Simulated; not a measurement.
# In2WS3: from a guess to a relaxed structure, part 2 of 4

Aim: relax a trial structure of In2WS3 and see where it ends.

DFT PBE, scalar-relativistic, plane waves, PAW.

## (3) Relaxation on the finer mesh

input.yaml reads:

```yaml
crystal:
  lattice:
    - [2.84015319, -5.11139824, 0.0]
    - [2.84015319, 5.11139824, 0.0]
    - [0.0, 0.0, 4.68769392]
  atoms:
    - { symbol: In, position: [0.5, 0.0, 0.5] }
    - { symbol: In, position: [0.0, 0.5, 0.5] }
    - { symbol: W, position: [0.0, 0.0, 0.0], spin: 3.7 }
    - { symbol: S, position: [0.6779564, 0.3220436, 0.0], spin: -0.13 }
    - { symbol: S, position: [0.3220436, 0.6779564, 0.0], spin: -0.13 }
    - { symbol: S, position: [0.5, 0.5, 0.5] }
basis:
  ecutwfc: 420
kpoints:
  mp_grid: { grid: [8, 8, 8] }
hamiltonian:
  xc: pbe
scf:
  occupations: { method: gaussian, width: 0.1 }
output:
  forces: true
  stress: true
  eigenvalues: true
  populations: true
  write_density: true
  write_potential: true
  elf: true
  volumetric_format: npy
magnetization:
  spin_polarized: true
relax:
  adjacent_minimum: "off"
  f_tol: 0.01
  max_steps: 80
  cell: { stress_tol: 0.05 }
```

The run is started by

```console
dft run input.yaml --threads 1 --pin off --max-ram 2560MiB --backend cpu --events-out ev --progress --plain --runs-dir out
```

The program printed:

```text
Warning: RAYON_NUM_THREADS=1 ignored (pool sized by the plan → 1); use --threads N
Engine: dft, x86_64-unknown-linux-gnu
Pseudopotentials: kind: paw
Pseudopotential: In, paw, valence charge 13, recommended cutoff 420 eV (normal), In.paw
Pseudopotential: W, paw, valence charge 14, recommended cutoff 420 eV (normal), W.paw
Pseudopotential: S, paw, valence charge 6, recommended cutoff 420 eV (normal), S.paw
Functional definition: PBE
  parameter kappa = 0.804
  parameter beta = 0.06672455060314922
  exchange = pbe_x(kappa = kappa, mu = beta*pi^2/3)
  correlation = pbe_c(beta = beta)
Crystal: 6 atoms, lattice volume = 136.104 Å³
Basis set: ecut = 420 eV, 2691 PW (Γ), exchange–correlation on 80×80×64 points (8 copies of the dense FFT grid, shifted against one another)
Bands: 38, of which v1, the nominal top of the filled ones, is band 29 counted from 1 (28 counted from 0)
Symmetry: 8 space group operations
Space group: Cmmm (ITA 65), of the structure as read, at distance tolerance 5.1e-5 Å
Magnetic group: BNS 65.481 (UNI 579), of the structure as read, at distance tolerance 5.1e-5 Å
k-points: 105 of 512
Non-local potential: In, projectors of the file, l = 0: 2, l = 1: 2, l = 2: 2, l = 3: 2
Non-local potential: W, projectors of the file, l = 0: 3, l = 1: 2, l = 2: 2, l = 3: 1
Non-local potential: S, projectors of the file, l = 0: 2, l = 1: 2, l = 2: 2
PAW form: soft (Blöchl's): semilocal exchange-correlation on the pseudo side does not see the compensation charge
PAW one-centre angular grid: In, 590 points (default); XC on 64 Gauss nodes
PAW one-centre angular grid: W, 590 points (default); XC on 64 Gauss nodes
PAW one-centre angular grid: S, 110 points (default); XC on 64 Gauss nodes
Initial density: superposition of atomic densities (chi_scale 0.1, normalization cell, long waves kept (reshape's long-wave potential 0.00 eV rms))
Starting moments: Σ|m| = 3.96 μB on 3 of 6 sites
Initial wavefunctions: pseudopotential atomic-orbital guess
Functional: x = pbe(κ = 0.804, μ = 0.2195149727645171), c = pbe(β = 0.06672455060314922)
SCF iter   1: F=—  HF=-24279.755194 eV  |F-HF|=—  |Δ(HF+E_count)|=         —  Δρ=2.79e-2 (↑2.79e-2 ↓1.47e-2)  dr2=7.70e0  dr2_m=1.28e-1  M=3.035 μB ∫|m|=3.718 μB  β_m=0.30  ethr=3.10e-3  ⟨swp⟩=6.6  Hψ=33040  notcnv=0
Mixer restart at iter 1: flushing history
preconditioner: auto → Kerker (q_TF=auto, 2.367 Å⁻¹)  [metal: Δε(μ)=0.003 eV  Ē_g=11.449 eV  σ=0.100 eV  W_gap=0.02  n_scr=26 (ndim 8)  ℏωp=22.5 eV  f_vac=0.000  D(μ)=6.05/eV (n_scr^D=50)]
spin=Collinear: Kerker preconditioning applied to the charge; magnetization (m = ρ↑ − ρ↓) channel mixes plain (no charge-response kernel on spin).
SCF iter   2: F=—  HF=-24279.478919 eV  |F-HF|=—  |Δ(HF+E_count)|=   2.76e-1  Δρ=1.76e-2 (↑1.76e-2 ↓1.14e-2)  dr2=3.81e0  dr2_m=3.98e-2  M=3.162 μB ∫|m|=3.817 μB  β_m=0.60  ethr=3.10e-3  ⟨swp⟩=2.5  Hψ=11423  notcnv=0  defer=337
SCF iter   3: F=—  HF=-24278.891539 eV  |F-HF|=—  |Δ(HF+E_count)|=   5.87e-1  Δρ=6.81e-3 (↑6.81e-3 ↓3.93e-3)  dr2=1.12e-1  dr2_m=1.77e-2  M=3.497 μB ∫|m|=4.109 μB  β_m=0.78  ethr=3.10e-3  ⟨swp⟩=3.0  Hψ=14977  notcnv=0  defer=391
SCF iter   4: F=—  HF=-24279.164273 eV  |F-HF|=—  |Δ(HF+E_count)|=         —  Δρ=7.62e-3 (↑7.62e-3 ↓2.75e-3)  dr2=1.11e-1  dr2_m=2.75e-2  M=3.769 μB ∫|m|=4.506 μB  β_m=0.78  ethr=1.93e-4  ⟨swp⟩=2.1  Hψ=16965  notcnv=0  defer=404
Mixer restart at iter 4: flushing history
SCF iter   5: F=—  HF=-24279.213734 eV  |F-HF|=—  |Δ(HF+E_count)|=   4.95e-2  Δρ=2.85e-3 (↑2.85e-3 ↓1.01e-3)  dr2=2.68e-2  dr2_m=2.54e-3  M=3.786 μB ∫|m|=4.596 μB  β_m=0.89  ethr=1.91e-4  ⟨swp⟩=2.0  Hψ=13073  notcnv=0  defer=415
SCF iter   6: F=—  HF=-24279.210157 eV  |F-HF|=—  |Δ(HF+E_count)|=   3.58e-3  Δρ=8.75e-4 (↑8.75e-4 ↓5.63e-4)  dr2=2.58e-3  dr2_m=3.34e-4  M=3.778 μB ∫|m|=4.620 μB  β_m=0.87  ethr=4.61e-5  ⟨swp⟩=2.0  Hψ=13129  notcnv=0  defer=416
SCF iter   7: F=—  HF=-24279.212488 eV  |F-HF|=—  |Δ(HF+E_count)|=   2.33e-3  Δρ=5.49e-4 (↑5.49e-4 ↓2.80e-4)  dr2=1.82e-3  dr2_m=9.52e-5  M=3.767 μB ∫|m|=4.617 μB  β_m=0.93  ethr=4.44e-6  ⟨swp⟩=2.2  Hψ=11726  notcnv=0  defer=414
SCF iter   8: F=—  HF=-24279.212954 eV  |F-HF|=—  |Δ(HF+E_count)|=   4.66e-4  Δρ=1.46e-4 (↑1.06e-4 ↓1.46e-4)  dr2=2.66e-4  dr2_m=4.41e-6  M=3.773 μB ∫|m|=4.617 μB  β_m=0.97  ethr=3.14e-6  ⟨swp⟩=1.9  Hψ=9145  notcnv=0  defer=413
SCF iter   9: F=—  HF=-24279.212950 eV  |F-HF|=—  |Δ(HF+E_count)|=   4.58e-6  Δρ=5.69e-5 (↑5.69e-5 ↓4.37e-5)  dr2=3.08e-5  dr2_m=3.21e-7  M=3.779 μB ∫|m|=4.628 μB  β_m=0.98  ethr=4.59e-7  ⟨swp⟩=2.0  Hψ=10414  notcnv=0  defer=413
SCF iter  10: F=—  HF=-24279.212955 eV  |F-HF|=—  |Δ(HF+E_count)|=   5.08e-6  Δρ=1.91e-5 (↑1.85e-5 ↓1.91e-5)  dr2=2.69e-6  dr2_m=8.21e-8  M=3.777 μB ∫|m|=4.627 μB  β_m=0.99  ethr=5.31e-8  ⟨swp⟩=2.2  Hψ=10720  notcnv=0  defer=413
SCF iter  11: F=—  HF=-24279.212955 eV  |F-HF|=—  |Δ(HF+E_count)|=   1.73e-7  Δρ=7.09e-6 (↑7.09e-6 ↓6.68e-6)  dr2=2.60e-7  dr2_m=7.21e-9  M=3.777 μB ∫|m|=4.626 μB  β_m=0.97  ethr=4.64e-9  ⟨swp⟩=2.0  Hψ=13247  notcnv=0  defer=413
SCF iter  12: F=—  HF=-24279.212955 eV  |F-HF|=—  |Δ(HF+E_count)|=   2.65e-7  Δρ=3.86e-6 (↑3.86e-6 ↓2.87e-6)  dr2=1.38e-7  dr2_m=1.57e-9  M=3.777 μB ∫|m|=4.626 μB  β_m=0.99  ethr=4.49e-10  ⟨swp⟩=2.0  Hψ=13102  notcnv=0  defer=413
SCF iter  13: F=—  HF=-24279.212955 eV  |F-HF|=—  |Δ(HF+E_count)|=   3.89e-8  Δρ=1.79e-6 (↑1.79e-6 ↓1.05e-6)  dr2=2.15e-8  dr2_m=8.52e-10  M=3.777 μB ∫|m|=4.626 μB  β_m=0.99  ethr=2.38e-10  ⟨swp⟩=2.0  Hψ=10431  notcnv=0  defer=413
SCF iter  14: F=-24279.212955 eV  HF=-24279.212955 eV  |F-HF|=2.90e-8  |Δ(HF+E_count)|=   6.10e-9  Δρ=2.11e-6 (↑2.11e-6 ↓9.59e-7)  dr2=3.25e-8  dr2_m=7.67e-10  M=3.777 μB ∫|m|=4.626 μB  ethr=3.71e-11  ⟨swp⟩=11.5  Hψ=52317  notcnv=0
SCF 1 converged in 14 iterations: F = -24279.212955 eV  dr2 = 3.25e-8
relax step   1: F+E_penalty+E_count = -24279.21295508 eV  Δ(F+E_penalty+E_count) = +0.000e0 eV  max|allowed force component| = 7.639e-2 eV/Å  Δτ_max = 0.0000 Å  P = -1.208 GPa  Ω = 136.104 Å³  (14 SCF iters, dr2 threshold 1.00e-7 eV, accepted)
[... from here on, the SCF cycles and remarks between the steps are left out ...]
relax step   2: F+E_penalty+E_count = -24279.62733945 eV  Δ(F+E_penalty+E_count) = -4.144e-1 eV  max|allowed force component| = 4.185e-1 eV/Å  Δτ_max = 0.0192 Å  P = -1.267 GPa  Ω = 133.118 Å³  energy of the carried Pulay correction = +6.195e-4 eV  (10 SCF iters, dr2 threshold 6.00e-7 eV, accepted)
relax step   3: F+E_penalty+E_count = -24280.26198344 eV  Δ(F+E_penalty+E_count) = -6.346e-1 eV  max|allowed force component| = 9.067e-1 eV/Å  Δτ_max = 0.0565 Å  P = -0.742 GPa  Ω = 130.308 Å³  energy of the carried Pulay correction = +1.215e-3 eV  (11 SCF iters, dr2 threshold 6.00e-7 eV, accepted)
relax step   4: F+E_penalty+E_count = -24281.05552782 eV  Δ(F+E_penalty+E_count) = -7.935e-1 eV  max|allowed force component| = 1.200e0 eV/Å  Δτ_max = 0.1021 Å  P = +1.174 GPa  Ω = 127.271 Å³  energy of the carried Pulay correction = +1.873e-3 eV  (12 SCF iters, dr2 threshold 6.00e-7 eV, accepted)
relax step   5: F+E_penalty+E_count = -24282.19213386 eV  Δ(F+E_penalty+E_count) = -1.137e0 eV  max|allowed force component| = 1.995e0 eV/Å  Δτ_max = 0.1477 Å  P = +1.301 GPa  Ω = 133.158 Å³  energy of the carried Pulay correction = +6.110e-4 eV  (12 SCF iters, dr2 threshold 6.00e-7 eV, accepted)
relax step   6: F+E_penalty+E_count = -24283.15018694 eV  Δ(F+E_penalty+E_count) = -9.581e-1 eV  max|allowed force component| = 1.191e0 eV/Å  Δτ_max = 0.1655 Å  P = +2.376 GPa  Ω = 139.904 Å³  energy of the carried Pulay correction = -7.689e-4 eV  (10 SCF iters, dr2 threshold 6.00e-7 eV, accepted)
relax step   7: F+E_penalty+E_count = -24283.41282154 eV  Δ(F+E_penalty+E_count) = -2.626e-1 eV  max|allowed force component| = 1.212e0 eV/Å  Δτ_max = 0.1538 Å  P = +3.801 GPa  Ω = 147.192 Å³  energy of the carried Pulay correction = -2.186e-3 eV  (10 SCF iters, dr2 threshold 6.00e-7 eV, accepted)
relax step   8: F+E_penalty+E_count = -24283.53549442 eV  Δ(F+E_penalty+E_count) = -1.227e-1 eV  max|allowed force component| = 4.745e-1 eV/Å  Δτ_max = 0.0428 Å  P = -1.184 GPa  Ω = 156.180 Å³  energy of the carried Pulay correction = -3.837e-3 eV  (11 SCF iters, dr2 threshold 6.00e-7 eV, accepted)
relax step   9: F+E_penalty+E_count = -24283.56397566 eV  Δ(F+E_penalty+E_count) = -2.848e-2 eV  max|allowed force component| = 9.362e-3 eV/Å  Δτ_max = 0.0504 Å  P = -0.044 GPa  Ω = 153.934 Å³  energy of the carried Pulay correction = -3.434e-3 eV  (9 SCF iters, dr2 threshold 6.00e-7 eV, accepted)
relax step  10: F+E_penalty+E_count = -24283.56587941 eV  Δ(F+E_penalty+E_count) = -1.904e-3 eV  max|allowed force component| = 3.529e-2 eV/Å  Δτ_max = 0.0080 Å  P = +0.071 GPa  Ω = 153.321 Å³  energy of the carried Pulay correction = -3.323e-3 eV  (8 SCF iters, dr2 threshold 3.04e-7 eV, accepted)
relax step  11: F+E_penalty+E_count = -24283.56606828 eV  Δ(F+E_penalty+E_count) = -1.889e-4 eV  max|allowed force component| = 1.654e-3 eV/Å  Δτ_max = 0.0040 Å  P = +0.003 GPa  Ω = 153.360 Å³  energy of the carried Pulay correction = -3.330e-3 eV  (8 SCF iters, dr2 threshold 1.37e-7 eV, accepted)
relax step  12: F+E_penalty+E_count = -24283.61748399 eV  Δ(F+E_penalty+E_count) = -5.142e-2 eV  max|allowed force component| = 3.937e-3 eV/Å  Δτ_max = 0.0000 Å  P = +0.560 GPa  Ω = 153.360 Å³  stress off target by 1.35e0 GPa  SCF on the basis re-selected at this cell (its energy is not comparable with the rows above)  (12 SCF iters)
relax step  13: F+E_penalty+E_count = -24283.63354993 eV  Δ(F+E_penalty+E_count) = -1.607e-2 eV  max|allowed force component| = 1.115e-2 eV/Å  Δτ_max = 0.0242 Å  P = +0.207 GPa  Ω = 155.052 Å³  energy of the carried Pulay correction = -2.497e-4 eV  (8 SCF iters, dr2 threshold 6.00e-7 eV, accepted)
relax step  14: F+E_penalty+E_count = -24283.63626273 eV  Δ(F+E_penalty+E_count) = -2.713e-3 eV  max|allowed force component| = 3.238e-3 eV/Å  Δτ_max = 0.0172 Å  P = +0.022 GPa  Ω = 155.771 Å³  energy of the carried Pulay correction = -3.518e-4 eV  (8 SCF iters, dr2 threshold 6.00e-7 eV, accepted)
relax step  15: F+E_penalty+E_count = -24283.63662070 eV  Δ(F+E_penalty+E_count) = -3.580e-4 eV  max|allowed force component| = 3.492e-3 eV/Å  Δτ_max = 0.0000 Å  P = +0.020 GPa  Ω = 155.771 Å³  stress off target by 4.77e-2 GPa  SCF on the basis re-selected at this cell (its energy is not comparable with the rows above)  (8 SCF iters)
basis re-selected at this cell: Δ(F+E_penalty+E_count) = -3.580e-4 eV, ΔP = -0.002 GPa vs the last step (what re-selecting the basis moved, of the pressure what is left beyond the Pulay correction that the steps carried, after the strain that the cell walked since its last selection, with what the two solves' SCF thresholds leave and, on support functions, any second-order correction that the steps lacked; it is no measure of the basis error at this ecutwfc). This SCF's stress stands 4.77e-2 GPa from its target on what of the cell is left free (relax.cell.stress_tol is 5.00e-2 GPa) and its largest allowed force component is 3.49e-3 eV/Å (relax.f_tol is 1.00e-2 eV/Å): within both
SCF converged after 8 iterations
Magnetization: 2.2313 μB (30.1157 up, 27.8843 down)
Absolute magnetization: 2.7166 μB (∫|ρ↑−ρ↓|, with the PAW one-centre terms)
Spin contamination: 0.1369 ħ² per cell (⟨S²⟩ above its minimum at these occupations)
Per-site moments (μB) at R_I (Å): [(0.007438624298094068, 1.1323594897263067), (0.007438624298093909, 1.1323594897263067), (1.1413304156763564, 0.9144286058568512), (-0.06403099199308339, 0.9144286058568512), (-0.06403099199308332, 0.9144286058568512), (-0.009229150425459843, 1.1323594897263067)]
Free energy (F): -24283.636621 eV
Harris-Foulkes:  -24283.636621 eV  (|F-HF|=1.82e-11)
Internal energy: -24283.628586 eV  (E = F + TS)
E sigma→0 (E₀):  -24283.632603 eV
Entropy (-TS):   -0.008035 eV (-1.339 meV/atom)
Fermi energy:    7.212644 eV
--- Per-component energies (eV) ---
  E_band       = -391.933369
  E_kinetic    = 1242.944653
  E_local      = -4202.761173  (includes V_loc(G=0)·N_el)
  E_nonlocal   = 823.854404
  E_hartree    = 1587.631561
  E_xc         = -983.030061
  E_vxc        = -691.266665  (∫ρ·V_xc dr)
  E_paw        = -18669.372916  (= ΣΔE_a)
  E_vpaw       = -739.967843  (= ΣTr[D̂ρ^β])
  E_aug_tail   = -0.000002  (compensation charges beyond the density's cutoff)
  E_ewald      = -4082.895052
  E_smearing   = -0.008035  (= −TS)
  E_closure    = 0.000000  (closes the sum)
  Σ components = -24283.636621   (vs F -24283.636621, Δ=0.00e0)
--- Forces (eV/Å), atoms counted from 1 ---
  atom   1  In     0.00000000    -0.00000000     0.00000000
  atom   2  In     0.00000000     0.00000000     0.00000000
  atom   3  W      0.00000000     0.00000000     0.00000000
  atom   4  S      0.00000000    -0.00349207     0.00000000
  atom   5  S      0.00000000     0.00349207     0.00000000
  atom   6  S      0.00000000     0.00000000     0.00000000
  max |Σ_I F_I| component: 2.84e-29 eV/Å
--- Stress (GPa, compression-positive) ---
        0.047715       0.000000       0.000000
        0.000000       0.011461       0.000000
        0.000000       0.000000       0.001583
  P = ⅓ Tr σ = 0.0203 GPa (0.203 kbar)
--- Band table (eV; the first three rows and the last of 210) ---
  k-point 0 ↑: bands = ["-67.3564", "-31.8323", "-31.7349", "-31.6996", "-7.5125", "-7.2552", "-7.2219", "-7.2096", "-7.1491", "-7.1381", "-7.1136", "-7.1109", "-7.0958", "-7.0441", "-6.1647", "-4.6770", "-4.4368", "1.9982", "2.7801", "2.9033", "2.9339", "3.1974", "3.5758", "3.7506", "5.3410", "5.8135", "6.1378", "6.2926", "6.4235", "6.4913", "7.0215", "8.1436", "8.6716", "9.1570", "9.5937", "9.7531", "11.4442", "11.9185"]
[... 3 lines left out ...]
--- Relaxed structure (13 steps of the walk, 13 accepted, 2 SCFs on fresh bases) ---
  F+E_penalty+E_count = -24283.63662070 eV   max|allowed force component| = 3.492e-3 eV/Å   (the final SCF, on the basis selected at the relaxed cell)
  cell:  # Å, volume = 155.7708 Å³
    - [3.553542355372697, -4.185085225253501, 0.0]
    - [3.553542355372697, 4.185085225253501, 0.0]
    - [0.0, 0.0, 5.2370915301172465]
  atoms:
    - { symbol: In, position: [0.5, 5.551115123125783e-17, 0.5] }
    - { symbol: In, position: [5.551115123125783e-17, 0.5, 0.5] }
    - { symbol: W, position: [7.544831887251037e-35, 7.544831887251037e-35, 0.0] }
    - { symbol: S, position: [0.7351551401053302, 0.26484485989467, 0.0] }
    - { symbol: S, position: [0.26484485989467, 0.7351551401053302, 0.0] }
    - { symbol: S, position: [0.5000000000000001, 0.5000000000000001, 0.5] }
--- Löwdin populations: 6 sites ---
  site symbol       q [e]    m [muB]
     0     In     12.8609     0.0116
     1     In     12.8609     0.0116
     2      W     13.3955     2.4289
     3      S      6.1980    -0.1149
     4      S      6.1980    -0.1149
     5      S      6.2391    -0.0126
  spilling = 0.004269 (of n_electrons = 58.000000)
```

It took 26 min on 1 thread of Intel Xeon Platinum 8259CL at 2.50GHz (Skylake/Cascade Lake), shared host; peak memory 1.1 GiB.

Step by step:

```csv
step,E - E(step 1) (eV/cell),largest force component (eV/Å),pressure (GPa),volume (Å³)
1,0.0000,0.0764,-1.21,136.10
2,-0.4144,0.4185,-1.27,133.12
3,-1.0490,0.9067,-0.74,130.31
4,-1.8426,1.1998,1.17,127.27
5,-2.9792,1.9952,1.30,133.16
6,-3.9372,1.1910,2.38,139.90
7,-4.1999,1.2123,3.80,147.19
8,-4.3225,0.4745,-1.18,156.18
9,-4.3510,0.0094,-0.04,153.93
10,-4.3529,0.0353,0.07,153.32
11,-4.3531,0.0017,0.00,153.36
12,-4.4045,0.0039,0.56,153.36
13,-4.4206,0.0111,0.21,155.05
14,-4.4233,0.0032,0.02,155.77
15,-4.4237,0.0035,0.02,155.77
```

Step 1 is the start. Steps 12, 15 each repeat the geometry before them on a plane-wave basis chosen anew, so the energy can jump there without any move.

Lengths and angles in the start's conventional setting:

|  | before | after | change |
| --- | --- | --- | --- |
| a (Å) | 5.680 | 7.107 | +25.1 % |
| b (Å) | 10.223 | 8.370 | -18.1 % |
| c (Å) | 4.688 | 5.237 | +11.7 % |
| volume (Å³/atom) | 22.68 | 25.96 | +14.4 % |
| shortest distance (Å) | 2.838 | 2.217 | -21.9 % |
| space group (0.01 Å) | Cmmm | Cmmm | same |


The run keeps the 8 symmetry operations of the start, so it could not have lowered the symmetry.

Site by site:

```csv
atom,moment in the atom's sphere (μB),Löwdin electrons
In1,0.01,12.86
In2,0.01,12.86
W3,1.14,13.40
S4,-0.06,6.20
S5,-0.06,6.20
S6,-0.01,6.24
```

The Löwdin counts miss 0.25 of the 58 electrons, which the atomic orbitals do not span, so they are no charges.

The maps below are laid out on this run's own conventional cell (a, b, c = 7.107, 8.370, 5.237 Å).

Density in a lattice plane of the grid's cell (edges 7.11 and 8.37 Å, at 0.000 of the third edge), which holds W and S.

Ten even steps from '0' (0.02 e/Å³) to '9' (5.28 e/Å³):
```
97200000000000000027
32000000000000000002
11000000011100000001
22100000111110000012
01100000110110000011
11100000122210000011
11000000011100000001
00000000023200000000
00000000279720000000
00000001596951000000
00000000279720000000
00000000023200000000
11000000011100000001
11100000122210000011
01100000110110000011
22100000111110000012
11000000011100000001
32000000000000000002
97200000000000000027
69510000000000000159
```
Columns run along the first of these edges and rows up along the second, over one cell in 20 and 20 even steps from the bottom left corner. Atoms in the plane (fractional): W at (0.00, 0.00), W at (0.50, 0.50), S at (0.00, 0.26), S at (0.50, 0.76), S at (0.00, 0.74), S at (0.50, 0.24).

ELF in the same plane.

Ten even steps from '0' (0.00) to '9' (0.92):
```
67533200123210023357
53222003799973002223
77652017999997102567
78973038973798303798
04883038840488303884
37983037987897303897
99971025677765201799
99730022235322200379
32100233576753320012
00000345750575430000
32100233576753320012
99730022235322200379
99971025677765201799
37983037987897303897
04883038840488303884
78973038973798303798
77652017999997102567
53222003799973002223
67533200123210023357
05754300000000034575
```
Columns run along the first of these edges and rows up along the second, over one cell in 20 and 20 even steps from the bottom left corner. Atoms in the plane (fractional): W at (0.00, 0.00), W at (0.50, 0.50), S at (0.00, 0.26), S at (0.50, 0.76), S at (0.00, 0.74), S at (0.50, 0.24).

Both are smooth fields of the valence electrons: close to the nuclei they are not physical.

Spin density (up less down) in a lattice plane of the grid's cell (edges 7.11 and 8.37 Å, at 0.000 of the third edge), which holds W and S.

Ten even steps from '0' (-0.03 e/Å³) to '9' (0.60 e/Å³):
```
33531000000000001353
11110000000000000111
00000000000000000000
00000000000000000000
00000000000000000000
00000000000000000000
00000000000000000000
00000001111111000000
00000013533353100000
00000025954595200000
00000013533353100000
00000001111111000000
00000000000000000000
00000000000000000000
00000000000000000000
00000000000000000000
00000000000000000000
11110000000000000111
33531000000000001353
45952000000000002595
```
Columns run along the first of these edges and rows up along the second, over one cell in 20 and 20 even steps from the bottom left corner. Atoms in the plane (fractional): W at (0.00, 0.00), W at (0.50, 0.50), S at (0.00, 0.26), S at (0.50, 0.76), S at (0.00, 0.74), S at (0.50, 0.24).

Maxima of ELF outside the ion cores: 0.94 beside S, off the lines to its neighbours, 0.8 Å from S; 0.85 in the shell around S, 0.9 Å from S.

[end of part 2 of 4]
